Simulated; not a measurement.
# PRu2: one candidate structure, part 2 of 4

Aim: relax PRu2 from this start, structure listed in a database for this formula (Pnma, No. 62), and see where it ends.

DFT PBE, scalar-relativistic, plane waves, PAW. Earlier steps stand in the parts before.

## (3) Rough relaxation on the coarse mesh

Contents of input.yaml:

```yaml
crystal:
  lattice:
    - [5.84423685, 0.0, 0.0]
    - [0.0, 3.86569481, 0.0]
    - [0.0, 0.0, 6.99711164]
  atoms:
    - { symbol: P, position: [0.74987527, 0.25, 0.61072608] }
    - { symbol: P, position: [0.25012473, 0.75, 0.38927392] }
    - { symbol: P, position: [0.24987527, 0.25, 0.88927392] }
    - { symbol: P, position: [0.75012473, 0.75, 0.11072608] }
    - { symbol: Ru, position: [0.01317568, 0.75, 0.65008876] }
    - { symbol: Ru, position: [0.98682432, 0.25, 0.34991124] }
    - { symbol: Ru, position: [0.51317568, 0.75, 0.84991124] }
    - { symbol: Ru, position: [0.48682432, 0.25, 0.15008876] }
    - { symbol: Ru, position: [0.36144774, 0.25, 0.57928783] }
    - { symbol: Ru, position: [0.63855226, 0.75, 0.42071217] }
    - { symbol: Ru, position: [0.86144774, 0.25, 0.92071217] }
    - { symbol: Ru, position: [0.13855226, 0.75, 0.07928783] }
basis:
  ecutwfc: 420
kpoints:
  mp_grid: { grid: [4, 4, 4] }
hamiltonian:
  xc: pbe
scf:
  occupations: { method: gaussian, width: 0.1 }
  lower_state_search: "off"
output:
  forces: true
  stress: true
  eigenvalues: true
relax:
  adjacent_minimum: "off"
  f_tol: 0.04
  max_steps: 70
  cell: { stress_tol: 0.4 }
```

Launch:

```bash
dft run input.yaml --threads 1 --pin off --max-ram 2560MiB --backend cpu --events-out ev --progress --plain --runs-dir out
```

What it wrote:

```text
Warning: RAYON_NUM_THREADS=1 ignored (pool sized by the plan → 1); use --threads N
Engine: dft, aarch64-unknown-linux-gnu
Pseudopotentials: kind: paw
Pseudopotential: P, paw, valence charge 5, recommended cutoff 420 eV (normal), P.paw
Pseudopotential: Ru, paw, valence charge 16, recommended cutoff 420 eV (normal), Ru.paw
Functional definition: PBE
  parameter kappa = 0.804
  parameter beta = 0.06672455060314922
  exchange = pbe_x(kappa = kappa, mu = beta*pi^2/3)
  correlation = pbe_c(beta = beta)
Crystal: 12 atoms, lattice volume = 158.079 Å³
Basis set: ecut = 420 eV, 3117 PW (Γ), exchange–correlation on 80×54×96 points (8 copies of the dense FFT grid, shifted against one another)
Bands: 89, of which v1, the nominal top of the filled ones, is band 74 counted from 1 (73 counted from 0)
Symmetry: 8 space group operations
Space group: Pnma (ITA 62), of the structure as read, at distance tolerance 5.4e-5 Å
k-points: 27 of 64
Non-local potential: P, projectors of the file, l = 0: 2, l = 1: 2, l = 2: 2
Non-local potential: Ru, projectors of the file, l = 0: 3, l = 1: 2, l = 2: 2, l = 3: 1
PAW form: soft (Blöchl's): semilocal exchange-correlation on the pseudo side does not see the compensation charge
PAW one-centre angular grid: P, 110 points (default); XC on 64 Gauss nodes
PAW one-centre angular grid: Ru, 590 points (default); XC on 64 Gauss nodes
Initial density: superposition of atomic densities (neutral atoms: chi_scale 0, normalization atom), corrected by the library's trained network
Initial wavefunctions: pseudopotential atomic-orbital guess
Functional: x = pbe(κ = 0.804, μ = 0.2195149727645171), c = pbe(β = 0.06672455060314922)
SCF iter   1: F=—  HF=-50057.113781 eV  |F-HF|=—  |Δ(HF+E_count)|=         —  Δρ=1.23e-2  dr2=8.62e-2  ethr=1.77e-3  ⟨swp⟩=5.3  Hψ=8457  notcnv=0  defer=4
preconditioner: auto → Kerker (q_TF=auto, 2.699 Å⁻¹)  [metal: Δε(μ)=0.011 eV  Ē_g=6.530 eV  σ=0.100 eV  W_gap=0.06  n_scr=56 (ndim 8)  ℏωp=27.1 eV  f_vac=0.000  D(μ)=8.89/eV (n_scr^D=76)]
SCF iter   2: F=—  HF=-50057.109098 eV  |F-HF|=—  |Δ(HF+E_count)|=   4.68e-3  Δρ=6.72e-3  dr2=3.07e-2  ethr=5.83e-5  ⟨swp⟩=1.3  Hψ=2789  notcnv=0  defer=8
SCF iter   3: F=—  HF=-50057.106796 eV  |F-HF|=—  |Δ(HF+E_count)|=   2.30e-3  Δρ=5.79e-4  dr2=3.68e-4  ethr=2.07e-5  ⟨swp⟩=2.2  Hψ=3707  notcnv=0  defer=8
SCF iter   4: F=—  HF=-50057.106761 eV  |F-HF|=—  |Δ(HF+E_count)|=   3.51e-5  Δρ=1.32e-4  dr2=6.04e-5  ethr=2.49e-7  ⟨swp⟩=2.0  Hψ=3986  notcnv=0  defer=8
SCF iter   5: F=—  HF=-50057.106669 eV  |F-HF|=—  |Δ(HF+E_count)|=   9.19e-5  Δρ=3.83e-5  dr2=2.89e-6  ethr=4.08e-8  ⟨swp⟩=2.3  Hψ=3403  notcnv=0  defer=8
SCF iter   6: F=—  HF=-50057.106669 eV  |F-HF|=—  |Δ(HF+E_count)|=   3.68e-7  Δρ=8.95e-6  dr2=2.03e-7  ethr=1.95e-9  ⟨swp⟩=2.3  Hψ=3453  notcnv=0  defer=8
SCF iter   7: F=-50057.106669 eV  HF=-50057.106669 eV  |F-HF|=3.93e-9  |Δ(HF+E_count)|=   1.65e-8  Δρ=2.43e-6  dr2=1.03e-8  ethr=6.76e-11  ⟨swp⟩=8.9  Hψ=9279  notcnv=0
SCF 1 converged in 7 iterations: F = -50057.106669 eV  dr2 = 1.03e-8
relax step   1: F+E_penalty+E_count = -50057.10666890 eV  Δ(F+E_penalty+E_count) = +0.000e0 eV  max|allowed force component| = 2.469e-1 eV/Å  Δτ_max = 0.0000 Å  P = +4.262 GPa  Ω = 158.079 Å³  (7 SCF iters, dr2 threshold 1.00e-7 eV, accepted)
Crystal: 12 atoms, lattice volume = 161.092 Å³
Basis set: ecut = 420 eV, 3165 PW (Γ), exchange–correlation on 80×54×96 points (8 copies of the dense FFT grid, shifted against one another)
Initial density: handed on by an earlier stage of this run
Initial wavefunctions: those handed on with the density
iter 1 solved again at ethr=1.51e-5 eV; its pass at ethr=3.10e-3 eV (dr2=2.23e-2 eV) is discarded
SCF iter   1: F=—  HF=-50057.141043 eV  |F-HF|=—  |Δ(HF+E_count)|=         —  Δρ=3.17e-3  dr2=2.33e-2  ethr=1.51e-5  ⟨swp⟩=2.0  Hψ=9802  notcnv=0
preconditioner: auto → Kerker (q_TF=auto, 2.690 Å⁻¹)  [metal: Δε(μ)=0.014 eV  Ē_g=6.377 eV  σ=0.100 eV  W_gap=0.08  n_scr=56 (ndim 8)  ℏωp=26.8 eV  f_vac=0.000  D(μ)=10.01/eV (n_scr^D=104)]
SCF iter   2: F=—  HF=-50057.137826 eV  |F-HF|=—  |Δ(HF+E_count)|=   3.22e-3  Δρ=1.67e-3  dr2=6.34e-3  ethr=1.51e-5  ⟨swp⟩=1.0  Hψ=2403  notcnv=0
SCF iter   3: F=—  HF=-50057.136649 eV  |F-HF|=—  |Δ(HF+E_count)|=   1.18e-3  Δρ=2.41e-4  dr2=9.70e-5  ethr=4.29e-6  ⟨swp⟩=2.0  Hψ=3341  notcnv=0
SCF iter   4: F=—  HF=-50057.136558 eV  |F-HF|=—  |Δ(HF+E_count)|=   9.11e-5  Δρ=4.31e-5  dr2=3.20e-6  ethr=6.55e-8  ⟨swp⟩=2.0  Hψ=3531  notcnv=0
iter 5 did not close the SCF: its close was put off for the readings that it lacked (scf_convergence_deferred on its scf_iter line)
SCF iter   5: F=-50057.136557 eV  HF=-50057.136558 eV  |F-HF|=1.04e-7  |Δ(HF+E_count)|=   2.56e-7  Δρ=1.06e-5  dr2=1.94e-7  ethr=2.16e-9  ⟨swp⟩=2.0  Hψ=3528  notcnv=0
SCF iter   6: F=-50057.136557 eV  HF=-50057.136558 eV  |F-HF|=6.08e-9  |Δ(HF+E_count)|=   3.23e-8  Δρ=2.57e-6  dr2=1.32e-8  ethr=1.31e-10  ⟨swp⟩=1.3  Hψ=7000  notcnv=0
SCF 2 converged in 6 iterations: F = -50057.136557 eV  dr2 = 1.32e-8
relax step   2: F+E_penalty+E_count = -50057.13655750 eV  Δ(F+E_penalty+E_count) = -2.989e-2 eV  max|allowed force component| = 7.074e-2 eV/Å  Δτ_max = 0.0083 Å  P = -0.985 GPa  Ω = 161.092 Å³  energy of the carried Pulay correction = -1.225e-3 eV  (6 SCF iters, dr2 threshold 1.20e-6 eV, accepted)
Crystal: 12 atoms, lattice volume = 160.422 Å³
Basis set: ecut = 420 eV, 3157 PW (Γ), exchange–correlation on 80×54×96 points (8 copies of the dense FFT grid, shifted against one another)
iter 1 solved again at ethr=9.78e-7 eV; its pass at ethr=3.10e-3 eV (dr2=1.45e-3 eV) is discarded
SCF iter   1: F=—  HF=-50057.140659 eV  |F-HF|=—  |Δ(HF+E_count)|=         —  Δρ=9.50e-4  dr2=1.48e-3  ethr=9.78e-7  ⟨swp⟩=2.0  Hψ=9642  notcnv=0
preconditioner: auto → Kerker (q_TF=auto, 2.692 Å⁻¹)  [metal: Δε(μ)=0.003 eV  Ē_g=6.409 eV  σ=0.100 eV  W_gap=0.02  n_scr=56 (ndim 8)  ℏωp=26.9 eV  f_vac=0.000  D(μ)=9.97/eV (n_scr^D=100)]
SCF iter   2: F=—  HF=-50057.140474 eV  |F-HF|=—  |Δ(HF+E_count)|=   1.84e-4  Δρ=5.23e-4  dr2=4.35e-4  ethr=9.78e-7  ⟨swp⟩=1.0  Hψ=2403  notcnv=0
SCF iter   3: F=—  HF=-50057.140301 eV  |F-HF|=—  |Δ(HF+E_count)|=   1.74e-4  Δρ=7.68e-5  dr2=1.12e-5  ethr=2.94e-7  ⟨swp⟩=2.0  Hψ=3481  notcnv=0
iter 4 did not close the SCF: its close was put off for the readings that it lacked (scf_convergence_deferred on its scf_iter line)
SCF iter   4: F=-50057.140299 eV  HF=-50057.140299 eV  |F-HF|=2.56e-7  |Δ(HF+E_count)|=   1.66e-6  Δρ=1.56e-5  dr2=4.48e-7  ethr=7.58e-9  ⟨swp⟩=2.4  Hψ=3373  notcnv=0
iter 5 did not close the SCF: its close was put off for the readings that it lacked (scf_convergence_deferred on its scf_iter line)
SCF iter   5: F=-50057.140299 eV  HF=-50057.140299 eV  |F-HF|=3.80e-8  |Δ(HF+E_count)|=   5.58e-8  Δρ=4.85e-6  dr2=5.61e-8  ethr=3.03e-10  ⟨swp⟩=2.0  Hψ=4220  notcnv=0
SCF iter   6: F=-50057.140299 eV  HF=-50057.140299 eV  |F-HF|=9.17e-10  |Δ(HF+E_count)|=   8.90e-9  Δρ=9.71e-7  dr2=1.66e-9  ethr=3.79e-11  ⟨swp⟩=1.7  Hψ=6767  notcnv=0
SCF 3 converged in 6 iterations: F = -50057.140299 eV  dr2 = 1.66e-9
relax step   3: F+E_penalty+E_count = -50057.14029883 eV  Δ(F+E_penalty+E_count) = -3.741e-3 eV  max|allowed force component| = 2.283e-2 eV/Å  Δτ_max = 0.0053 Å  P = -0.040 GPa  Ω = 160.422 Å³  energy of the carried Pulay correction = -9.548e-4 eV  (6 SCF iters, dr2 threshold 1.20e-6 eV, accepted)
Initial wavefunctions: pseudopotential atomic-orbital guess (no wavefunctions were taken with the density)
iter 1 solved again at ethr=1.24e-7 eV; its pass at ethr=3.10e-3 eV (dr2=1.84e-4 eV) is discarded
SCF iter   1: F=—  HF=-50057.141264 eV  |F-HF|=—  |Δ(HF+E_count)|=         —  Δρ=3.84e-5  dr2=3.44e-7  ethr=1.24e-7  ⟨swp⟩=3.0  Hψ=15281  notcnv=0
preconditioner: auto → Kerker (q_TF=auto, 2.692 Å⁻¹)  [metal: Δε(μ)=0.003 eV  Ē_g=6.408 eV  σ=0.100 eV  W_gap=0.02  n_scr=56 (ndim 8)  ℏωp=26.9 eV  f_vac=0.000  D(μ)=10.03/eV (n_scr^D=104)]
SCF iter   2: F=—  HF=-50057.141178 eV  |F-HF|=—  |Δ(HF+E_count)|=   8.54e-5  Δρ=1.98e-5  dr2=8.44e-8  ethr=2.32e-10  ⟨swp⟩=3.0  Hψ=4705  notcnv=0
iter 3 did not close the SCF: its close was put off for the readings that it lacked (scf_convergence_deferred on its scf_iter line)
SCF iter   3: F=-50057.141178 eV  HF=-50057.141178 eV  |F-HF|=2.98e-10  |Δ(HF+E_count)|=   2.05e-7  Δρ=1.59e-6  dr2=1.03e-9  ethr=5.70e-11  ⟨swp⟩=2.0  Hψ=4396  notcnv=0
iter 4 did not close the SCF: its close was put off for the readings that it lacked (scf_convergence_deferred on its scf_iter line)
SCF iter   4: F=-50057.141178 eV  HF=-50057.141178 eV  |F-HF|=2.18e-11  |Δ(HF+E_count)|=  6.18e-10  Δρ=1.66e-7  dr2=3.55e-11  ethr=1.00e-12  ⟨swp⟩=2.0  Hψ=3053  notcnv=0
iter 5 did not close the SCF: its close was put off for the readings that it lacked (scf_convergence_deferred on its scf_iter line)
SCF iter   5: F=-50057.141178 eV  HF=-50057.141178 eV  |F-HF|=0.00e0  |Δ(HF+E_count)|=    0.00e0  Δρ=6.16e-8  dr2=8.59e-12  ethr=1.00e-12  ⟨swp⟩=1.0  Hψ=2403  notcnv=0
iter 6 did not close the SCF: its close was put off for the readings that it lacked (scf_convergence_deferred on its scf_iter line)
SCF iter   6: F=-50057.141178 eV  HF=-50057.141178 eV  |F-HF|=1.46e-11  |Δ(HF+E_count)|=  7.28e-12  Δρ=1.31e-8  dr2=3.00e-13  ethr=1.00e-12  ⟨swp⟩=1.0  Hψ=2403  notcnv=0
SCF iter   7: F=-50057.141178 eV  HF=-50057.141178 eV  |F-HF|=0.00e0  |Δ(HF+E_count)|=    0.00e0  Δρ=4.90e-9  dr2=4.09e-14  ethr=1.00e-12  ⟨swp⟩=1.1  Hψ=4931  notcnv=0
SCF 4 converged in 7 iterations: F = -50057.141178 eV  dr2 = 4.09e-14
relax step   4: F+E_penalty+E_count = -50057.14117847 eV  Δ(F+E_penalty+E_count) = -8.796e-4 eV  max|allowed force component| = 2.283e-2 eV/Å  Δτ_max = 0.0000 Å  P = -0.044 GPa  Ω = 160.422 Å³  stress off target by 2.77e-1 GPa  SCF on the basis re-selected at this cell (its energy is not comparable with the rows above)  (7 SCF iters)
basis re-selected at this cell: Δ(F+E_penalty+E_count) = -8.796e-4 eV, ΔP = -0.004 GPa vs the last step (what re-selecting the basis moved, of the pressure what is left beyond the Pulay correction that the steps carried, after the strain that the cell walked since its last selection, with what the two solves' SCF thresholds leave and, on support functions, any second-order correction that the steps lacked; it is no measure of the basis error at this ecutwfc). This SCF's stress stands 2.77e-1 GPa from its target on what of the cell is left free (relax.cell.stress_tol is 4.00e-1 GPa) and its largest allowed force component is 2.28e-2 eV/Å (relax.f_tol is 4.00e-2 eV/Å): within both
SCF converged after 7 iterations
Free energy (F): -50057.141178 eV
Harris-Foulkes:  -50057.141178 eV  (|F-HF|=0.00e0)
Internal energy: -50057.091018 eV  (E = F + TS)
E sigma→0 (E₀):  -50057.116098 eV
Entropy (-TS):   -0.050160 eV (-4.180 meV/atom)
Fermi energy:    20.125265 eV
--- Per-component energies (eV) ---
  E_band       = -606.195194
  E_kinetic    = 4433.016425
  E_local      = -12155.655364  (includes V_loc(G=0)·N_el)
  E_nonlocal   = 2885.530261
  E_hartree    = 4106.973474
  E_xc         = -1781.210171
  E_vxc        = -2171.673875  (∫ρ·V_xc dr)
  E_paw        = -29968.955337  (= ΣΔE_a)
  E_vpaw       = -1811.358171  (= ΣTr[D̂ρ^β])
  E_aug_tail   = -0.001398  (compensation charges beyond the density's cutoff)
  E_ewald      = -17576.788908
  E_smearing   = -0.050160  (= −TS)
  E_closure    = -0.000000  (closes the sum)
  Σ components = -50057.141178   (vs F -50057.141178, Δ=0.00e0)
--- Forces (eV/Å), atoms counted from 1 ---
  atom   1  P     -0.00742613    -0.00000000     0.01329771
  atom   2  P      0.00742613     0.00000000    -0.01329771
  atom   3  P     -0.00742613    -0.00000000    -0.01329771
  atom   4  P      0.00742613     0.00000000     0.01329771
  atom   5  Ru    -0.02283181    -0.00000000     0.01753275
  atom   6  Ru     0.02283181     0.00000000    -0.01753275
  atom   7  Ru    -0.02283181    -0.00000000    -0.01753275
  atom   8  Ru     0.02283181     0.00000000     0.01753275
  atom   9  Ru    -0.00820563     0.00000000    -0.01506311
  atom  10  Ru     0.00820563    -0.00000000     0.01506311
  atom  11  Ru    -0.00820563    -0.00000000     0.01506311
  atom  12  Ru     0.00820563     0.00000000    -0.01506311
  max |Σ_I F_I| component: 3.47e-18 eV/Å
--- Stress (GPa, compression-positive) ---
        0.173042       0.000000      -0.000000
        0.000000      -0.277024      -0.000000
       -0.000000      -0.000000      -0.028286
  P = ⅓ Tr σ = -0.0441 GPa (-0.441 kbar)
--- Band table (eV; the first three rows and the last of 27) ---
  k-point 0: bands = ["-52.7522", "-52.7275", "-52.6898", "-52.6873", "-52.6802", "-52.6605", "-52.6563", "-52.6538", "-22.9704", "-22.9592", "-22.9581", "-22.9380", "-22.9163", "-22.8856", "-22.8569", "-22.8529", "-22.7963", "-22.7660", "-22.7558", "-22.7412", "-22.7278", "-22.7267", "-22.6503", "-22.6351", "-22.6338", "-22.6328", "-22.6292", "-22.6164", "-22.5979", "-22.5544", "-22.5200", "-22.5103", "6.6899", "8.0765", "8.1960", "8.3321", "12.9424", "13.1029", "13.4776", "13.7825", "13.9087", "13.9252", "14.0067", "14.0793", "14.2062", "14.7860", "15.1863", "15.3947", "15.7176", "15.9016", "16.1903", "16.2034", "16.5798", "16.7273", "17.1696", "17.2156", "17.2615", "17.3859", "17.4714", "17.5010", "17.5597", "17.7475", "18.0369", "18.0484", "18.4220", "18.5378", "18.5683", "18.6830", "19.0105", "19.6642", "19.8289", "19.8446", "19.8623", "19.9758", "20.1930", "20.2754", "20.3012", "20.4361", "20.7575", "21.2582", "21.4659", "21.8299", "21.9810", "23.6891", "23.8714", "23.9176", "24.0011", "24.1158", "24.8749"]
  k-point 1: bands = ["-52.7491", "-52.7320", "-52.6906", "-52.6881", "-52.6752", "-52.6624", "-52.6560", "-52.6541", "-22.9819", "-22.9744", "-22.9471", "-22.9312", "-22.9045", "-22.8799", "-22.8596", "-22.8413", "-22.8258", "-22.7947", "-22.7422", "-22.7213", "-22.7162", "-22.6891", "-22.6767", "-22.6678", "-22.6404", "-22.6237", "-22.6171", "-22.6164", "-22.5794", "-22.5530", "-22.5291", "-22.5188", "6.8417", "7.7450", "8.3194", "8.3450", "13.0886", "13.2436", "13.3504", "13.6579", "13.7376", "13.8128", "14.0227", "14.1347", "14.3655", "15.1078", "15.3925", "15.4926", "15.4969", "15.7853", "16.0333", "16.0678", "16.6011", "16.7066", "16.7851", "16.9792", "17.2138", "17.5545", "17.5995", "17.6282", "17.6534", "17.7302", "17.8232", "18.0327", "18.5642", "18.6187", "18.7684", "18.8451", "19.0025", "19.6471", "19.6908", "19.6954", "19.8111", "20.0705", "20.1898", "20.2452", "20.5167", "20.5941", "20.9386", "21.2154", "21.5109", "21.8764", "21.9329", "23.2122", "24.0433", "24.0483", "24.1859", "24.3867", "24.3899"]
  k-point 2: bands = ["-52.7412", "-52.7412", "-52.6898", "-52.6898", "-52.6677", "-52.6677", "-52.6551", "-52.6551", "-22.9863", "-22.9863", "-22.9362", "-22.9362", "-22.8714", "-22.8714", "-22.8669", "-22.8669", "-22.8192", "-22.8192", "-22.7167", "-22.7167", "-22.7047", "-22.7047", "-22.6625", "-22.6625", "-22.6450", "-22.6450", "-22.6184", "-22.6184", "-22.5452", "-22.5452", "-22.5433", "-22.5433", "7.2459", "7.2459", "8.3590", "8.3590", "13.2040", "13.2040", "13.6371", "13.6371", "13.6691", "13.6691", "13.9027", "13.9027", "15.0011", "15.0011", "15.2649", "15.2649", "15.8073", "15.8073", "16.0936", "16.0936", "16.3309", "16.3309", "16.9886", "16.9886", "17.1566", "17.1566", "17.4635", "17.4635", "17.9350", "17.9350", "17.9549", "17.9549", "18.6903", "18.6903", "18.7362", "18.7362", "19.5218", "19.5218", "19.6924", "19.6924", "19.9794", "19.9794", "20.3657", "20.3657", "20.4050", "20.4050", "20.8401", "20.8401", "22.2577", "22.2577", "22.2667", "22.2667", "23.9558", "23.9558", "24.1372", "24.1372", "24.8232"]
  k-point 26: bands = ["-52.7086", "-52.7086", "-52.7086", "-52.7086", "-52.6677", "-52.6677", "-52.6677", "-52.6677", "-22.9593", "-22.9593", "-22.9593", "-22.9593", "-22.9231", "-22.9231", "-22.9231", "-22.9231", "-22.7966", "-22.7966", "-22.7966", "-22.7966", "-22.6689", "-22.6689", "-22.6689", "-22.6689", "-22.5913", "-22.5913", "-22.5913", "-22.5913", "-22.5362", "-22.5362", "-22.5362", "-22.5362", "8.2087", "8.2087", "8.2087", "8.2087", "12.9756", "12.9756", "12.9756", "12.9756", "14.4184", "14.4184", "14.4184", "14.4184", "15.0435", "15.0435", "15.0435", "15.0435", "16.4606", "16.4606", "16.4606", "16.4606", "16.5965", "16.5965", "16.5965", "16.5965", "17.0818", "17.0818", "17.0818", "17.0818", "17.8775", "17.8775", "17.8775", "17.8775", "18.4603", "18.4603", "18.4603", "18.4603", "18.8342", "18.8342", "18.8342", "18.8342", "20.1232", "20.1232", "20.1232", "20.1232", "20.5574", "20.5574", "20.5574", "20.5574", "22.8035", "22.8035", "22.8035", "22.8035", "23.4612", "23.4612", "23.4612", "23.4612", "25.5342"]
--- Relaxed structure (3 steps of the walk, 3 accepted, 1 SCFs on fresh bases) ---
  F+E_penalty+E_count = -50057.14117847 eV   max|allowed force component| = 2.283e-2 eV/Å   (the final SCF, on the basis selected at the relaxed cell)
  cell:  # Å, volume = 160.4220 Å³
    - [5.872172657678781, 0.0, 0.0]
    - [0.0, 3.88663005934971, 0.0]
    - [0.0, 0.0, 7.0289713890398735]
  atoms:
    - { symbol: P, position: [0.7504655567886334, 0.24999999999999994, 0.6103741234624389] }
    - { symbol: P, position: [0.2495344432113665, 0.7499999999999998, 0.3896258765375611] }
    - { symbol: P, position: [0.2504655567886335, 0.24999999999999994, 0.8896258765375611] }
    - { symbol: P, position: [0.7495344432113665, 0.7499999999999998, 0.11037412346243894] }
    - { symbol: Ru, position: [0.013182421905218485, 0.7499999999999998, 0.6514230290009394] }
    - { symbol: Ru, position: [0.9868175780947814, 0.24999999999999994, 0.3485769709990607] }
    - { symbol: Ru, position: [0.5131824219052185, 0.7499999999999998, 0.8485769709990607] }
    - { symbol: Ru, position: [0.48681757809478143, 0.24999999999999994, 0.15142302900093932] }
    - { symbol: Ru, position: [0.36171081157265644, 0.24999999999999994, 0.5791598988397613] }
    - { symbol: Ru, position: [0.6382891884273435, 0.7499999999999998, 0.4208401011602388] }
    - { symbol: Ru, position: [0.8617108115726564, 0.24999999999999994, 0.9208401011602388] }
    - { symbol: Ru, position: [0.13828918842734353, 0.7499999999999998, 0.07915989883976125] }
```

Run time: 1.8 min. Hardware: 1 thread of Arm Neoverse V2, shared host; peak memory 0.58 GiB.

The steps of the relaxation:

```
step  E - E(step 1) (eV/cell)  largest force component (eV/Å)  pressure (GPa)  volume (Å³)
   1                   0.0000                          0.2469            4.26       158.08
   2                  -0.0299                          0.0707           -0.98       161.09
   3                  -0.0336                          0.0228           -0.04       160.42
   4                  -0.0345                          0.0228           -0.04       160.42
```

Step 1 is the start. Step 4 repeats the geometry before it on a plane-wave basis chosen anew for that cell, so its energy need not be comparable with the rows above.

|  | before | after | change |
| --- | --- | --- | --- |
| a (Å) | 5.844 | 5.872 | +0.5 % |
| b (Å) | 3.866 | 3.887 | +0.5 % |
| c (Å) | 6.997 | 7.029 | +0.5 % |
| volume (Å³/atom) | 13.17 | 13.37 | +1.5 % |
| shortest distance (Å) | 2.265 | 2.278 | +0.6 % |
| space group (0.01 Å) | Pnma | Pnma | same |

Forces and stress were held to the start's 8 operations: a distortion of lower symmetry was not tested.

(Continued in part 3 of 4.)
